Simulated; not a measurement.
# CH₄BClOSi: single points with varied inputs

How do the results and run time of CH₄BClOSi respond when the settings are drawn wide?

Computed with an electronic-structure code, Gaussian basis. Level: the settings change from run to run.

## (1) The geometry

An earlier PBE0-D4 in a triple-zeta def2 set relaxation fixed the geometry.

9 atoms, charge 0, spin multiplicity 1.

Atoms are counted from 1 here; the program's logs count them from 0.

Bond lengths: Cl1–B3 1.795 Å, C2–B3 1.548 Å, C2–O5 1.298 Å, C2–H6 1.097 Å, B3–Si4 2.036 Å, B3–H7 1.220 Å, Si4–O5 1.783 Å, Si4–H8 1.486 Å, Si4–H9 1.482 Å. Angles: B3–C2–O5 111.4°, B3–C2–H6 133.5°, O5–C2–H6 115.0°, Cl1–B3–C2 123.6°, Cl1–B3–Si4 134.7°, Cl1–B3–H7 117.4°, C2–B3–Si4 75.9°, C2–B3–H7 101.9°, Si4–B3–H7 93.3°, B3–Si4–O5 75.8°, B3–Si4–H8 126.9°, B3–Si4–H9 121.7°, O5–Si4–H8 109.2°, O5–Si4–H9 102.8°, H8–Si4–H9 108.9°, C2–O5–Si4 91.8°.

## (2) SPW92/aug-pcseg-2

This run has unrestricted orbitals, finite nuclei, high accuracy.

Contents of in.yaml:

```yaml
crystal:
  periodic: [false, false, false]
  atoms:
    - {symbol: Cl, position_ang: [-0.238911, 2.258541, 1.448008]}
    - {symbol: C, position_ang: [-0.190119, 0.588012, -0.981512]}
    - {symbol: B, position_ang: [0.315922, 0.870670, 0.453535]}
    - {symbol: Si, position_ang: [-0.065372, -1.129426, 0.448055]}
    - {symbol: O, position_ang: [-0.100921, -0.672825, -1.274816]}
    - {symbol: H, position_ang: [-0.641134, 1.215035, -1.760579]}
    - {symbol: H, position_ang: [1.519208, 0.712694, 0.332587]}
    - {symbol: H, position_ang: [0.919415, -2.225196, 0.643627]}
    - {symbol: H, position_ang: [-1.429590, -1.663804, 0.673994]}
basis:
  gaussian: {orbitals: aug-pcseg-2, nuclear_model: gaussian}
magnetization: {spin_polarized: true, initial_magnetization: 0}
hamiltonian: {xc: {name: SPW92}}
accuracy: high
output: {forces: true}
```

Launch:

```
dft run in.yaml --threads 4 --pin off --events-out ev --progress --plain --max-ram 10444MiB
```

Log, shortened:

```text
Functional definition: SPW92
  name "SPW92"
  cite "Dirac, Proc. Camb. Phil. Soc. 26, 376 (1930) doi:10.1017/S0305004100016108"
  cite "Slater, Phys. Rev. 81, 385 (1951) doi:10.1103/PhysRev.81.385"
  cite "Perdew & Wang, Phys. Rev. B 45, 13244 (1992) doi:10.1103/PhysRevB.45.13244"
[...]
5019 factors; integrals over basis functions are off by at most 3.7e-9 eV
[...]
mean field -24124.28752923 eV, -886.5512146699 hartree, gradient 4.6e-8 eV, S^2 0.000000; 0 other end points of the search recorded, 0 dependent functions left out
[...]
reference -24124.28753680 eV, -886.5512149479 hartree; 27, 27 occupied and 303, 303 virtual orbitals, 5019 factors
Total energy: -24124.28753680 eV, -886.5512149479 hartree
Atom 0 at    -0.238911     2.258541     1.448008 Å, force     0.107814    -0.192285    -0.115585 eV/Å
Atom 1 at    -0.190119     0.588012    -0.981512 Å, force     0.235235     0.146827     0.709715 eV/Å
Atom 2 at     0.315922     0.870670     0.453535 Å, force    -0.481503     0.233992    -0.218392 eV/Å
Atom 3 at    -0.065372    -1.129426     0.448055 Å, force     0.166791     0.305333    -0.208859 eV/Å
Atom 4 at    -0.100921    -0.672825    -1.274816 Å, force     0.025027    -0.452905    -0.003181 eV/Å
Atom 5 at    -0.641134     1.215035    -1.760579 Å, force    -0.145844     0.211693    -0.216307 eV/Å
Atom 6 at     1.519208     0.712694     0.332587 Å, force     0.139648    -0.104924     0.022400 eV/Å
Atom 7 at     0.919415    -2.225196     0.643627 Å, force     0.124064    -0.146973     0.021346 eV/Å
Atom 8 at    -1.429590    -1.663804     0.673994 Å, force    -0.171232    -0.000758     0.008862 eV/Å
Dipole moment:    -0.038807    -0.411032    -0.299912 e Å
```

Wall time 41 s (4 threads of Arm Neoverse V1, shared host); peak memory 3.4 GiB.

Largest force 0.762 eV/Å, dipole 2.45 D, ⟨S²⟩ 0.000.

## (3) wB97/cc-pVTZ

Set apart from the defaults: atoms shaken by 0.15 Å, a point charge of 0.50 e beside it.

Contents of in.yaml:

```yaml
crystal:
  periodic: [false, false, false]
  atoms:
    - {symbol: Cl, position_ang: [-0.250717, 2.421034, 1.765527]}
    - {symbol: C, position_ang: [-0.174874, 0.631820, -0.984423]}
    - {symbol: B, position_ang: [0.386522, 0.797186, 0.512102]}
    - {symbol: Si, position_ang: [0.142334, -1.067360, 0.196004]}
    - {symbol: O, position_ang: [-0.055250, -0.517932, -1.443613]}
    - {symbol: H, position_ang: [-0.696673, 1.098770, -1.509063]}
    - {symbol: H, position_ang: [1.363832, 0.451178, 0.248951]}
    - {symbol: H, position_ang: [1.086096, -1.999235, 0.740997]}
    - {symbol: H, position_ang: [-1.064967, -1.620040, 0.970332]}
basis:
  gaussian: {orbitals: cc-pVTZ, point_charges: [{charge: 0.50, position_ang: [4.064, -0.907, 0.574]}]}
hamiltonian: {xc: {name: wB97}}
```

Same command.

Log, shortened:

```text
Functional definition: wB97
  name "wB97"
  cite "Chai & Head-Gordon, J. Chem. Phys. 128, 084106 (2008) doi:10.1063/1.2834918"
  cite "Becke, J. Chem. Phys. 107, 8554 (1997) doi:10.1063/1.475007"
[...]
  # The coefficients of nought are those of the uniform gas.
[...]
      + integral(e_c_pw_opposite_spin*poly(b97_u_opposite, 1, cos1, cos2, cos3, cos4))
1331 factors; their error is unknown
399 factors; integrals over basis functions are off by at most 3.0e-5 eV
[...]
mean field -24223.01005364 eV, -890.1792005254 hartree, gradient 2.6e-5 eV, S^2 0.000000; 0 other end points of the search recorded, 0 dependent functions left out
reference -24223.01004320 eV, -890.1792001418 hartree; 27, 27 occupied and 187, 187 virtual orbitals, 1331 factors
Total energy: -24223.01004320 eV, -890.1792001418 hartree
```

Wall time 6 s (4 threads of Arm Neoverse V1, shared host); peak memory 0.43 GiB.

## (4) CAM-B3LYP/def2-SVP

Options: charge +1, multiplicity 2.

Contents of in.yaml:

```yaml
crystal:
  periodic: [false, false, false]
  atoms:
    - {symbol: Cl, position_ang: [-0.238911, 2.258541, 1.448008]}
    - {symbol: C, position_ang: [-0.190119, 0.588012, -0.981512]}
    - {symbol: B, position_ang: [0.315922, 0.870670, 0.453535]}
    - {symbol: Si, position_ang: [-0.065372, -1.129426, 0.448055]}
    - {symbol: O, position_ang: [-0.100921, -0.672825, -1.274816]}
    - {symbol: H, position_ang: [-0.641134, 1.215035, -1.760579]}
    - {symbol: H, position_ang: [1.519208, 0.712694, 0.332587]}
    - {symbol: H, position_ang: [0.919415, -2.225196, 0.643627]}
    - {symbol: H, position_ang: [-1.429590, -1.663804, 0.673994]}
basis:
  gaussian: {orbitals: def2-SVP}
total_charge: 1
magnetization: {spin_polarized: true, initial_magnetization: 1}
hamiltonian: {xc: {name: CAM-B3LYP}}
output: {forces: true}
```

Same command.

Log, shortened:

```text
Functional definition: CAM-B3LYP
  name "CAM-B3LYP"
  cite "Yanai, Tew & Handy, Chem. Phys. Lett. 393, 51 (2004) doi:10.1016/j.cplett.2004.06.011"
  cite "Iikura, Tsuneda, Yanai & Hirao, J. Chem. Phys. 115, 3540 (2001) doi:10.1063/1.1383587"
  cite "Becke, Phys. Rev. A 38, 3098 (1988) doi:10.1103/PhysRevA.38.3098"
  cite "Lee, Yang & Parr, Phys. Rev. B 37, 785 (1988) doi:10.1103/PhysRevB.37.785"
  cite "Vosko, Wilk & Nusair, Can. J. Phys. 58, 1200 (1980) doi:10.1139/p80-159"
[...]
  # Exact exchange under (alpha + beta erf(omega r))/r, Becke's under what is left of 1/r.
[...]
949 factors; integrals over basis functions are off by at most 1.1e-3 eV
324 factors; integrals over basis functions are off by at most 8.9e-6 eV
[...]
mean field -24205.68632065 eV, -889.5425650804 hartree, gradient 2.8e-5 eV, S^2 0.755654; 2 other end points of the search recorded, 0 dependent functions left out
[...]
Total energy: -24205.68643694 eV, -889.5425693540 hartree
Atom 0 at    -0.238911     2.258541     1.448008 Å, force     0.298199    -1.272765    -0.612540 eV/Å
Atom 1 at    -0.190119     0.588012    -0.981512 Å, force    -0.840915    -1.552594    -1.401761 eV/Å
Atom 2 at     0.315922     0.870670     0.453535 Å, force     0.172592     2.844398     0.724213 eV/Å
Atom 3 at    -0.065372    -1.129426     0.448055 Å, force     0.057859    -2.651039    -0.058027 eV/Å
Atom 4 at    -0.100921    -0.672825    -1.274816 Å, force    -0.215799     1.698512     0.544058 eV/Å
Atom 5 at    -0.641134     1.215035    -1.760579 Å, force     0.190027     0.360270    -0.215916 eV/Å
Atom 6 at     1.519208     0.712694     0.332587 Å, force     0.139523    -0.453815     0.608065 eV/Å
Atom 7 at     0.919415    -2.225196     0.643627 Å, force     0.251417     0.492524     0.174799 eV/Å
Atom 8 at    -1.429590    -1.663804     0.673994 Å, force    -0.052901     0.534509     0.237109 eV/Å
Dipole moment:    -0.010628    -0.362286    -0.166635 e Å
```

Wall time 3.6 s (4 threads of Arm Neoverse V1, shared host); peak memory 0.31 GiB.

Largest force 2.940 eV/Å, ⟨S²⟩ 0.756.

## (5) BHLYP/def2-mTZVPP

Options: D3(BJ) with three-body dispersion.

Changes to in.yaml since step 4:

```diff
@@ -13,6 +13,3 @@
 basis:
-  gaussian: {orbitals: def2-SVP}
-total_charge: 1
-magnetization: {spin_polarized: true, initial_magnetization: 1}
-hamiltonian: {xc: {name: CAM-B3LYP}}
-output: {forces: true}
+  gaussian: {orbitals: def2-mTZVPP}
+hamiltonian: {xc: {name: BHLYP}, dispersion: d3bjatm}
```

Same command.

Log:

```text
Functional definition: BHLYP
  name "BHLYP"
  cite "Becke, J. Chem. Phys. 98, 1372 (1993) doi:10.1063/1.464304"
  cite "Becke, Phys. Rev. A 38, 3098 (1988) doi:10.1103/PhysRevA.38.3098"
  cite "Lee, Yang & Parr, Phys. Rev. B 37, 785 (1988) doi:10.1103/PhysRevB.37.785"
  parameter a = 0.5
  exchange = (1 - a)*b88_x + a*exact_x
  correlation = lyp_c
1397 factors; their error is unknown
mean field evaluation 1: about -24222.0563 eV, gradient 3.8e1 eV
mean field evaluation 2: about -24221.5672 eV, gradient 4.3e1 eV
mean field evaluation 4: about -24225.0147 eV, gradient 2.5e0 eV
mean field evaluation 8: about -24225.0332 eV, gradient 7.4e-2 eV
mean field evaluation 16: about -24225.2911 eV, gradient 1.2e-4 eV
mean field -24225.29110196 eV, -890.2630275048 hartree, gradient 5.3e-5 eV, S^2 0.000000; 0 other end points of the search recorded, 0 dependent functions left out
reference -24225.29128755 eV, -890.2630343252 hartree; 27, 27 occupied and 109, 109 virtual orbitals, 1397 factors
Total energy: -24225.60924977 eV, -890.2747192213 hartree
```

It took 1.5 s on 4 threads of Arm Neoverse V1, shared host; peak memory 0.27 GiB.

## (6) r2SCAN50/def2-mTZVP

Options: charge +1, multiplicity 2, restricted open-shell orbitals, a point charge of -1.00 e beside it, D3(BJ) with three-body dispersion, the search for lower states set to full.

Changes to in.yaml since step 5:

```diff
@@ -13,3 +13,7 @@
 basis:
-  gaussian: {orbitals: def2-mTZVPP}
-hamiltonian: {xc: {name: BHLYP}, dispersion: d3bjatm}
+  gaussian: {orbitals: def2-mTZVP, point_charges: [{charge: -1.00, position_ang: [4.091, 0.284, -0.876]}]}
+total_charge: 1
+magnetization: {spin_polarized: false, initial_magnetization: 1}
+hamiltonian: {xc: {name: r2SCAN50}, dispersion: d3bjatm}
+scf: {lower_state_search: full}
+output: {forces: true}
```

Same command.

Log, shortened:

```text
Functional definition: r2SCAN50
  name "r2SCAN50"
  cite "Bursch, Neugebauer, Ehlert & Grimme, J. Chem. Phys. 156, 134105 (2022) doi:10.1063/5.0086040"
  cite "Furness, Kaplan, Ning, Perdew & Sun, J. Phys. Chem. Lett. 11, 8208 (2020) doi:10.1021/acs.jpclett.0c02405"
  cite "Furness, Kaplan, Ning, Perdew & Sun, J. Phys. Chem. Lett. 11, 9248 (2020) doi:10.1021/acs.jpclett.0c03077"
  parent r2scan
[...]
1074 factors; integrals over basis functions are off by at most 1.0e-3 eV
[...]
mean field -24216.13361413 eV, -889.9264960342 hartree, gradient 7.2e-5 eV, S^2 0.750000; 8 other end points of the search recorded, 0 dependent functions left out
[...]
reference -24216.13362270 eV, -889.9264963492 hartree; 27, 26 occupied and 91, 92 virtual orbitals, 1074 factors
Total energy: -24216.21215101 eV, -889.9293822116 hartree
Atom 0 at    -0.238911     2.258541     1.448008 Å, force     0.291717    -1.458761    -0.760575 eV/Å
Atom 1 at    -0.190119     0.588012    -0.981512 Å, force    -0.880768    -1.789053    -1.685595 eV/Å
Atom 2 at     0.315922     0.870670     0.453535 Å, force     0.230969     3.111034     0.535895 eV/Å
Atom 3 at    -0.065372    -1.129426     0.448055 Å, force     0.676477    -2.600078    -1.150967 eV/Å
Atom 4 at    -0.100921    -0.672825    -1.274816 Å, force    -0.398061     2.111740     1.577650 eV/Å
Atom 5 at    -0.641134     1.215035    -1.760579 Å, force     0.575722    -0.058878     0.254945 eV/Å
Atom 6 at     1.519208     0.712694     0.332587 Å, force     0.228033    -0.681563     0.582477 eV/Å
Atom 7 at     0.919415    -2.225196     0.643627 Å, force    -0.023858     0.703725     0.185791 eV/Å
Atom 8 at    -1.429590    -1.663804     0.673994 Å, force     0.151561     0.673540     0.229288 eV/Å
Dipole moment:     0.331157    -0.495106    -0.357822 e Å
```

Wall time 28 s (4 threads of Arm Neoverse V1, shared host); peak memory 0.43 GiB.

Largest force 3.165 eV/Å.

## (7) HSE06/def2-mTZVP

Options: atoms shaken by 0.03 Å, D4 dispersion.

Contents of in.yaml:

```yaml
crystal:
  periodic: [false, false, false]
  atoms:
    - {symbol: Cl, position_ang: [-0.254326, 2.253058, 1.434845]}
    - {symbol: C, position_ang: [-0.188222, 0.583223, -0.940415]}
    - {symbol: B, position_ang: [0.327364, 0.892988, 0.473802]}
    - {symbol: Si, position_ang: [-0.097229, -1.163644, 0.430828]}
    - {symbol: O, position_ang: [-0.077188, -0.664040, -1.335499]}
    - {symbol: H, position_ang: [-0.637539, 1.228845, -1.704729]}
    - {symbol: H, position_ang: [1.543178, 0.704078, 0.324907]}
    - {symbol: H, position_ang: [0.933309, -2.228034, 0.687180]}
    - {symbol: H, position_ang: [-1.468454, -1.640772, 0.657660]}
basis:
  gaussian: {orbitals: def2-mTZVP}
hamiltonian: {xc: {name: HSE06}, dispersion: d4}
```

Launched as before.

Log, shortened:

```text
Functional definition: HSE06
  name "HSE06"
  cite "Heyd, Scuseria & Ernzerhof, J. Chem. Phys. 118, 8207 (2003) doi:10.1063/1.1564060"
  cite "Krukau, Vydrov, Izmaylov & Scuseria, J. Chem. Phys. 125, 224106 (2006) doi:10.1063/1.2404663"
  cite "Heyd & Scuseria, J. Chem. Phys. 120, 7274 (2004) doi:10.1063/1.1668634"
  cite "Ernzerhof & Perdew, J. Chem. Phys. 109, 3313 (1998) doi:10.1063/1.476928"
  cite "Perdew, Burke & Ernzerhof, Phys. Rev. Lett. 77, 3865 (1996) doi:10.1103/PhysRevLett.77.3865"
  parent pbe
[...]
  # The whole range is PBE's own exchange, as in plane waves. The composition of these papers is wPBEh.
[...]
1138 factors; their error is unknown
124 factors; integrals over basis functions are off by at most 3.7e-7 eV
[...]
mean field -24214.70317768 eV, -889.8739284644 hartree, gradient 2.5e-5 eV, S^2 0.000000; 0 other end points of the search recorded, 0 dependent functions left out
reference -24214.70322116 eV, -889.8739300622 hartree; 27, 27 occupied and 91, 91 virtual orbitals, 1138 factors
Total energy: -24214.88003525 eV, -889.8804278604 hartree
```

Wall time 1.4 s (4 threads of Arm Neoverse V1, shared host).

## (8) BHLYP/cc-pVDZ

This run has finite nuclei.

Contents of in.yaml:

```yaml
crystal:
  periodic: [false, false, false]
  atoms:
    - {symbol: Cl, position_ang: [-0.238911, 2.258541, 1.448008]}
    - {symbol: C, position_ang: [-0.190119, 0.588012, -0.981512]}
    - {symbol: B, position_ang: [0.315922, 0.870670, 0.453535]}
    - {symbol: Si, position_ang: [-0.065372, -1.129426, 0.448055]}
    - {symbol: O, position_ang: [-0.100921, -0.672825, -1.274816]}
    - {symbol: H, position_ang: [-0.641134, 1.215035, -1.760579]}
    - {symbol: H, position_ang: [1.519208, 0.712694, 0.332587]}
    - {symbol: H, position_ang: [0.919415, -2.225196, 0.643627]}
    - {symbol: H, position_ang: [-1.429590, -1.663804, 0.673994]}
basis:
  gaussian: {orbitals: cc-pVDZ, nuclear_model: gaussian}
hamiltonian: {xc: {name: BHLYP}}
```

The command is unchanged.

Log:

```text
Functional definition: BHLYP
  name "BHLYP"
  cite "Becke, J. Chem. Phys. 98, 1372 (1993) doi:10.1063/1.464304"
  cite "Becke, Phys. Rev. A 38, 3098 (1988) doi:10.1103/PhysRevA.38.3098"
  cite "Lee, Yang & Parr, Phys. Rev. B 37, 785 (1988) doi:10.1103/PhysRevB.37.785"
  parameter a = 0.5
  exchange = (1 - a)*b88_x + a*exact_x
  correlation = lyp_c
940 factors; integrals over basis functions are off by at most 9.0e-4 eV
mean field evaluation 1: about -24221.4089 eV, gradient 2.9e1 eV
mean field evaluation 2: about -24221.5198 eV, gradient 3.1e1 eV
mean field evaluation 4: about -24223.2942 eV, gradient 1.8e0 eV
mean field evaluation 8: about -24223.7330 eV, gradient 1.7e-1 eV
mean field evaluation 16: about -24223.7331 eV, gradient 4.1e-4 eV
mean field -24223.73310280 eV, -890.2057720920 hartree, gradient 5.3e-5 eV, S^2 0.000000; 0 other end points of the search recorded, 0 dependent functions left out
reference -24223.73327682 eV, -890.2057784872 hartree; 27, 27 occupied and 71, 71 virtual orbitals, 940 factors
Total energy: -24223.73327682 eV, -890.2057784872 hartree
```

Wall time 1.3 s (4 threads of Arm Neoverse V1, shared host).

## (9) B2PLYP/cc-pVDZ

Changes to in.yaml since step 8:

```diff
@@ -13,3 +13,3 @@
 basis:
-  gaussian: {orbitals: cc-pVDZ, nuclear_model: gaussian}
-hamiltonian: {xc: {name: BHLYP}}
+  gaussian: {orbitals: cc-pVDZ}
+hamiltonian: {xc: {name: B2PLYP}}
```

Launched as before.

Log, shortened:

```text
Functional definition: B2PLYP
  name "B2PLYP"
  cite "Grimme, J. Chem. Phys. 124, 034108 (2006) doi:10.1063/1.2148954"
  cite "Becke, Phys. Rev. A 38, 3098 (1988) doi:10.1103/PhysRevA.38.3098"
  cite "Lee, Yang & Parr, Phys. Rev. B 37, 785 (1988) doi:10.1103/PhysRevB.37.785"
[...]
940 factors; integrals over basis functions are off by at most 9.0e-4 eV
[...]
mean field -24208.78000957 eV, -889.6562560512 hartree, gradient 2.3e-6 eV, S^2 0.000000; 0 other end points of the search recorded, 0 dependent functions left out
13 core orbitals not correlated: weight in the atoms' cores, before any rotation towards them, 1.000 or more for the frozen orbitals, at most 0.000 for the correlated occupied ones
reference -24208.78017262 eV, -889.6562620431 hartree; 14, 14 occupied and 71, 71 virtual orbitals, 940 factors
second order -21.47621843 eV of doubles, -0.00000000 eV of singles
Total energy: -24214.57875159 eV, -889.8693558901 hartree
```

It took 1.8 s on 4 threads of Arm Neoverse V1, shared host.

## (10) LC-wPBE/def2-TZVP

Options: atoms shaken by 0.15 Å, density fitting with def2-universal-jkfit, high accuracy.

Contents of in.yaml:

```yaml
crystal:
  periodic: [false, false, false]
  atoms:
    - {symbol: Cl, position_ang: [-0.146653, 2.347814, 1.506462]}
    - {symbol: C, position_ang: [-0.246330, 0.687426, -0.829425]}
    - {symbol: B, position_ang: [0.454658, 1.103228, 0.436982]}
    - {symbol: Si, position_ang: [0.149788, -0.867032, 0.621356]}
    - {symbol: O, position_ang: [-0.266067, -0.958667, -1.238960]}
    - {symbol: H, position_ang: [-0.748126, 1.146752, -1.585845]}
    - {symbol: H, position_ang: [1.702181, 0.663718, 0.399815]}
    - {symbol: H, position_ang: [0.970587, -2.249547, 0.736270]}
    - {symbol: H, position_ang: [-1.650694, -1.829110, 0.388950]}
basis:
  gaussian: {orbitals: def2-TZVP, fitting: {mean_field: def2-universal-jkfit}}
hamiltonian: {xc: {name: LC-wPBE}}
accuracy: high
output: {forces: true}
```

Same command.

Log, shortened:

```text
Functional definition: LC-wPBE
  name "LC-wPBE"
  cite "Vydrov & Scuseria, J. Chem. Phys. 125, 234109 (2006) doi:10.1063/1.2409292"
  cite "Heyd & Scuseria, J. Chem. Phys. 120, 7274 (2004) doi:10.1063/1.1668634"
  cite "Ernzerhof & Perdew, J. Chem. Phys. 109, 3313 (1998) doi:10.1063/1.476928"
  cite "Perdew, Burke & Ernzerhof, Phys. Rev. Lett. 77, 3865 (1996) doi:10.1103/PhysRevLett.77.3865"
  parent pbe
[...]
555 factors; integrals over basis functions are off by at most 8.8e-1 eV
555 factors; integrals over basis functions are off by at most 3.1e-5 eV
[...]
mean field -24214.08701098 eV, -889.8512847559 hartree, gradient 6.1e-8 eV, S^2 0.000000; 0 other end points of the search recorded, 0 dependent functions left out
[...]
reference -24214.08701098 eV, -889.8512847559 hartree; 27, 27 occupied and 164, 164 virtual orbitals, 555 factors
Total energy: -24214.08701098 eV, -889.8512847559 hartree
Atom 0 at    -0.146653     2.347814     1.506462 Å, force     0.202078     0.706056     0.145887 eV/Å
Atom 1 at    -0.246330     0.687426    -0.829425 Å, force     2.229028    -6.415748    -0.755507 eV/Å
Atom 2 at     0.454658     1.103228     0.436982 Å, force     1.014095    -1.522885    -0.252181 eV/Å
Atom 3 at     0.149788    -0.867032     0.621356 Å, force    -3.902303    -5.632912    -3.369710 eV/Å
Atom 4 at    -0.266067    -0.958667    -1.238960 Å, force     2.026248     7.422619     3.949756 eV/Å
Atom 5 at    -0.748126     1.146752    -1.585845 Å, force    -2.263100     1.338093    -1.629977 eV/Å
Atom 6 at     1.702181     0.663718     0.399815 Å, force    -1.625951     0.380171     0.024642 eV/Å
Atom 7 at     0.970587    -2.249547     0.736270 Å, force    -0.170283     2.005360     0.421491 eV/Å
Atom 8 at    -1.650694    -1.829110     0.388950 Å, force     2.490188     1.719247     1.465599 eV/Å
Dipole moment:     0.275083     0.200874     0.015978 e Å
```

It took 4.6 s on 4 threads of Arm Neoverse V1, shared host; peak memory 0.41 GiB.

Largest force 8.649 eV/Å, dipole 1.64 D.

## (11) The runs in one table

```csv
level,charge,multiplicity,geometry,functions,energy (eV),time
SPW92/aug-pcseg-2,0,1,relaxed,330,-24124.288,41 s
wB97/cc-pVTZ,0,1,"shaken, point charge",214,-24223.010,6 s
CAM-B3LYP/def2-SVP,1,2,relaxed,98,-24205.686,3.6 s
BHLYP/def2-mTZVPP,0,1,relaxed,136,-24225.609,1.5 s
r2SCAN50/def2-mTZVP,1,2,"relaxed, point charge",118,-24216.212,28 s
HSE06/def2-mTZVP,0,1,shaken,118,-24214.880,1.4 s
BHLYP/cc-pVDZ,0,1,relaxed,98,-24223.733,1.3 s
B2PLYP/cc-pVDZ,0,1,relaxed,98,-24214.579,1.8 s
LC-wPBE/def2-TZVP,0,1,shaken,191,-24214.087,4.6 s
```

## (12) Results

| quantity | value |
| --- | --- |
| runs | 9 |
| quickest | BHLYP/cc-pVDZ, 1.3 s |
| slowest | SPW92/aug-pcseg-2, 41 s |
| spread of total energies, same state and geometry | 101.3 eV |

**Reading.** SPW92/aug-pcseg-2 took 31 times as long as BHLYP/cc-pVDZ. The jobs differ in tasks and options as well as level. Total energies at one charge and spin differ by 101 eV between levels, so only differences within one level mean anything. At the PBE0-D4/def2-TZVP geometry and in the same state, the sound runs without point charges leave forces up to 0.76 eV/Å (SPW92/aug-pcseg-2), against 8.6 eV/Å where the atoms were moved.
